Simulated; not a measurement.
# ZrNH3+ (quartet): correlated methods under varied settings

What do other methods and options give for ZrNH3+ (quartet) at this geometry, and how long do they take?

Method: the settings change from run to run; program: unnamed code, Gaussian basis.

13 further runs of the same task are left out: 6 that didn't finish, 7 set aside as unsound or not needed. Runs told in other sessions of the task aren't counted.

## (1) What is computed

The geometry is a PBE0/def2-TZVP stationary point (not a proven minimum). No spin-orbit coupling is included. Elements past krypton take def2 core potentials.

5 atoms, charge 1, spin multiplicity 4.

Atoms are counted from 1 here; the program's logs count them from 0.

Bond lengths: Zr1–N2 2.292 Å, N2–H3 1.021 Å, N2–H4 1.021 Å, N2–H5 1.021 Å. Angles: Zr1–N2–H3 112.7°, Zr1–N2–H4 112.7°, Zr1–N2–H5 112.7°, H3–N2–H4 106.0°, H3–N2–H5 106.0°, H4–N2–H5 106.0°.

## (2) CISD/def2-SVP

in.yaml

```yaml
crystal:
  periodic: [false, false, false]
  atoms:
    - {symbol: Zr, position_ang: [-0.371597, 0.002609, 0.002009]}
    - {symbol: N, position_ang: [1.920403, -0.013484, -0.010381]}
    - {symbol: H, position_ang: [2.308382, -0.957879, -0.008130]}
    - {symbol: H, position_ang: [2.322699, 0.458324, 0.800772]}
    - {symbol: H, position_ang: [2.313830, 0.450791, -0.830185]}
basis:
  gaussian: {orbitals: def2-SVP}
total_charge: 1
magnetization: {spin_polarized: false, initial_magnetization: 3}
correlation: {active_space: {ras: {orbitals: [4, 3, 48], electrons: 11, max_holes: 2, max_particles: 2}, fixed_orbitals: true}}
scf: {lower_state_search: off}
output: {forces: true}
```

Started as:

```console
dft run in.yaml --threads 1 --pin off --events-out ev --progress --plain --max-ram 2393MiB
```

Output:

```text
Functional definition: HF
  name "HF"
  cite "Fock, Z. Phys. 61, 126 (1930) doi:10.1007/BF01340294"
  parent pbe
  exchange = exact_x
  correlation = 0
these checks for a lower state are left out or cut short: starts, cluster_reference, orbital_swaps, neighbouring_geometries, increment
632 factors; integrals over basis functions are off by at most 9.7e-4 eV
mean field evaluation 1: about -2780.6484 eV, gradient 5.1e1 eV
mean field evaluation 2: about -2780.6524 eV, gradient 5.1e1 eV
mean field evaluation 4: about -2787.2657 eV, gradient 2.4e0 eV
mean field evaluation 8: about -2787.2894 eV, gradient 5.6e-1 eV
mean field evaluation 16: about -2787.8424 eV, gradient 1.2e-5 eV
mean field -2787.84237510 eV, -102.4513176177 hartree, gradient 3.3e-6 eV, S^2 3.750000; 0 other end points of the search recorded, 0 dependent functions left out
reference -2787.84237510 eV, -102.4513176177 hartree; 12, 9 occupied and 48, 51 virtual orbitals, 632 factors
state -2793.60911559 eV, -102.6632414217 hartree
the calculation of the forces begins
Total energy: -2793.60911559 eV, -102.6632414217 hartree
Atom 0 at    -0.371597     0.002609     0.002009 Å, force    -0.628970     0.004417     0.003400 eV/Å
Atom 1 at     1.920403    -0.013484    -0.010381 Å, force     0.173471    -0.001224    -0.000938 eV/Å
Atom 2 at     2.308382    -0.957879    -0.008130 Å, force     0.151190    -0.092764    -0.000394 eV/Å
Atom 3 at     2.322699     0.458324     0.800772 Å, force     0.152586     0.045153     0.078386 eV/Å
Atom 4 at     2.313830     0.450791    -0.830185 Å, force     0.151722     0.044419    -0.080454 eV/Å
Dipole moment:     0.466509    -0.003276    -0.002522 e Å
Checks for a lower state left out: starts, cluster_reference, orbital_swaps, neighbouring_geometries, increment
```

It took 29 s on 1 thread of Arm Neoverse V2, shared host; peak memory 0.43 GiB.

From the report: 246,469 determinants.

## (3) CCSD on ROHF/def2-SVP

Changes to in.yaml since step 2:

```diff
@@ -12,4 +12,3 @@
 magnetization: {spin_polarized: false, initial_magnetization: 3}
-correlation: {active_space: {ras: {orbitals: [4, 3, 48], electrons: 11, max_holes: 2, max_particles: 2}, fixed_orbitals: true}}
-scf: {lower_state_search: off}
-output: {forces: true}
+correlation: {method: ccsd, electrons: outside_noble_gas, diis_vectors: 1}
+scf: {omitted_lower_state_checks: [cluster_reference]}
```

Same command.

Output, cut to the lines that bear on the results:

```text
Functional definition: HF
  name "HF"
  cite "Fock, Z. Phys. 61, 126 (1930) doi:10.1007/BF01340294"
  parent pbe
[...]
632 factors; integrals over basis functions are off by at most 9.7e-4 eV
[...]
mean field -2787.84237510 eV, -102.4513176177 hartree, gradient 3.3e-6 eV, S^2 3.750000; 22 other end points of the search recorded, 0 dependent functions left out
5 core orbitals not correlated: weight in the atoms' cores, before any rotation towards them, 0.987 or more for the frozen orbitals, at most 0.011 for the correlated occupied ones
reference -2787.84237510 eV, -102.4513176177 hartree; 7, 4 occupied and 48, 51 virtual orbitals, 632 factors
second order -5.58387326 eV of doubles, -0.00289177 eV of singles
cycle   1  -5.92225755 eV  change   -3.4e-1 eV  update   4.9e-2
[...]
cycle  76  -6.11169778 eV  change   -1.4e-6 eV  update   1.2e-5
Total energy: -2793.95407289 eV, -102.6759183686 hartree
Checks for a lower state left out: cluster_reference
```

Wall time 9 s (1 thread of Arm Neoverse V2, shared host).

From the report: correlation -6.1117 eV; T1 0.014; largest double amplitude 0.04.

## (4) CCSD/def2-SVP

Changes to in.yaml since step 3:

```diff
@@ -12,3 +12,4 @@
 magnetization: {spin_polarized: false, initial_magnetization: 3}
-correlation: {method: ccsd, electrons: outside_noble_gas, diis_vectors: 1}
-scf: {omitted_lower_state_checks: [cluster_reference]}
+hamiltonian: {xc: {name: PBE}}
+correlation: {method: ccsd, electrons: outside_noble_gas}
+accuracy: high
```

The command is unchanged.

Output, cut to the lines that bear on the results:

```text
Functional definition: PBE
  name "PBE"
  cite "Perdew, Burke & Ernzerhof, Phys. Rev. Lett. 77, 3865 (1996) doi:10.1103/PhysRevLett.77.3865"
  parent pbe
[...]
1363 factors; integrals over basis functions are off by at most 3.2e-9 eV
[...]
mean field -2807.57186934 eV, -103.1763631578 hartree, gradient 3.3e-8 eV, S^2 3.750000; 7 other end points of the search recorded, 0 dependent functions left out
[...]
5 core orbitals not correlated: weight in the atoms' cores, before any rotation towards them, 0.984 or more for the frozen orbitals, at most 0.014 for the correlated occupied ones
reference -2787.40373344 eV, -102.4351978339 hartree; 7, 4 occupied and 48, 51 virtual orbitals, 1363 factors
second order -5.84645688 eV of doubles, -0.27014710 eV of singles
cycle   1  -6.28723734 eV  change   -1.7e-1 eV  update   5.2e-2
[...]
cycle  51  -6.48273672 eV  change   1.0e-10 eV  update   1.3e-9
Total energy: -2793.88647017 eV, -102.6734340143 hartree
```

Wall time 67 s (1 thread of Arm Neoverse V2, shared host); peak memory 0.31 GiB.

From the report: correlation -6.4827 eV; T1 0.028; largest double amplitude 0.05. The orbitals are Kohn-Sham ones, so correlation energy and T1 don't compare with those on Hartree-Fock orbitals.

## (5) CCSD(T) on UHF/def2-SVP

Changes to in.yaml since step 4:

```diff
@@ -9,7 +9,6 @@
 basis:
-  gaussian: {orbitals: def2-SVP}
+  gaussian: {orbitals: def2-SVP, fitting: {mean_field: def2-universal-jkfit}}
 total_charge: 1
-magnetization: {spin_polarized: false, initial_magnetization: 3}
-hamiltonian: {xc: {name: PBE}}
-correlation: {method: ccsd, electrons: outside_noble_gas}
-accuracy: high
+magnetization: {spin_polarized: true, initial_magnetization: 3}
+hamiltonian: {pseudopotentials: {relativity: scalar}}
+correlation: {method: ccsd_t, electrons: outside_noble_gas}
```

Launched as before.

Output, cut to the lines that bear on the results:

```text
Functional definition: HF
  name "HF"
  cite "Fock, Z. Phys. 61, 126 (1930) doi:10.1007/BF01340294"
  parent pbe
[...]
386 factors; integrals over basis functions are off by at most 1.8e-1 eV
[...]
mean field -2788.68502425 eV, -102.4822844028 hartree, gradient 1.8e-6 eV, S^2 3.755172; 42 other end points of the search recorded, 0 dependent functions left out
determinant -2788.68502425 eV, -102.4822844028 hartree, with singles and doubles -2794.78324098 eV, -102.7063897338 hartree
determinant -2788.63361517 eV, -102.4803951537 hartree, with singles and doubles -2794.72433463 eV, -102.7042249653 hartree
determinant -2788.54252622 eV, -102.4770476966 hartree, with singles and doubles -2794.65176343 eV, -102.7015580231 hartree
determinant -2788.54099261 eV, -102.4769913373 hartree, with singles and doubles -2794.64960766 eV, -102.7014787999 hartree
[...]
determinant -2788.49948772 eV, -102.4754660610 hartree, with singles and doubles -2794.66547352 eV, -102.7020618596 hartree
determinant -2788.26577651 eV, -102.4668773323 hartree, with singles and doubles -2794.54982317 eV, -102.6978117877 hartree
determinant -2788.08643431 eV, -102.4602866280 hartree, with singles and doubles -2794.41587099 eV, -102.6928891359 hartree
determinant -2788.04744409 eV, -102.4588537638 hartree, with singles and doubles -2794.32534513 eV, -102.6895623716 hartree
5 core orbitals not correlated: weight in the atoms' cores, before any rotation towards them, 0.987 or more for the frozen orbitals, at most 0.011 for the correlated occupied ones
reference -2788.68502425 eV, -102.4822844028 hartree; 7, 4 occupied and 48, 51 virtual orbitals, 386 factors
second order -5.57714460 eV of doubles, -0.00000000 eV of singles
cycle   1  -6.10021316 eV  change    3.2e-6 eV  update   3.7e-6
perturbative correction -0.13200894 eV, -0.0048512390 hartree
Total energy: -2794.91724635 eV, -102.7113143403 hartree
Relativity: scalar
```

It took 69 s on 1 thread of Arm Neoverse V2, shared host.

From the report: ⟨S²⟩ of the determinant 3.755 (pure quartet: 3.75); correlation -6.2322 eV; T1 0.013; largest double amplitude 0.03.

## (6) All runs side by side

```
                                   level         correlated  functions  energy (eV)  time
                           CISD/def2-SVP  outside noble gas         60   -2793.6091  29 s
                   CCSD on ROHF/def2-SVP  outside noble gas         60   -2793.9541   9 s
         CCSD/def2-SVP (on PBE orbitals)  outside noble gas         60   -2793.8865  67 s
CCSD(T) on UHF/def2-SVP (relativity set)  outside noble gas         60   -2794.9172  69 s
```

## (7) What came out

| quantity | value |
| --- | --- |
| runs | 4 |
| quickest | CCSD on ROHF/def2-SVP, 9 s |
| slowest | CCSD(T) on UHF/def2-SVP (relativity set), 69 s |

What this shows: Total energies in different bases, with other cores or another treatment of relativity can't be set against each other. CCSD(T) on UHF/def2-SVP (relativity set) took 8 times as long as CCSD on ROHF/def2-SVP; the jobs differ in more than the method.
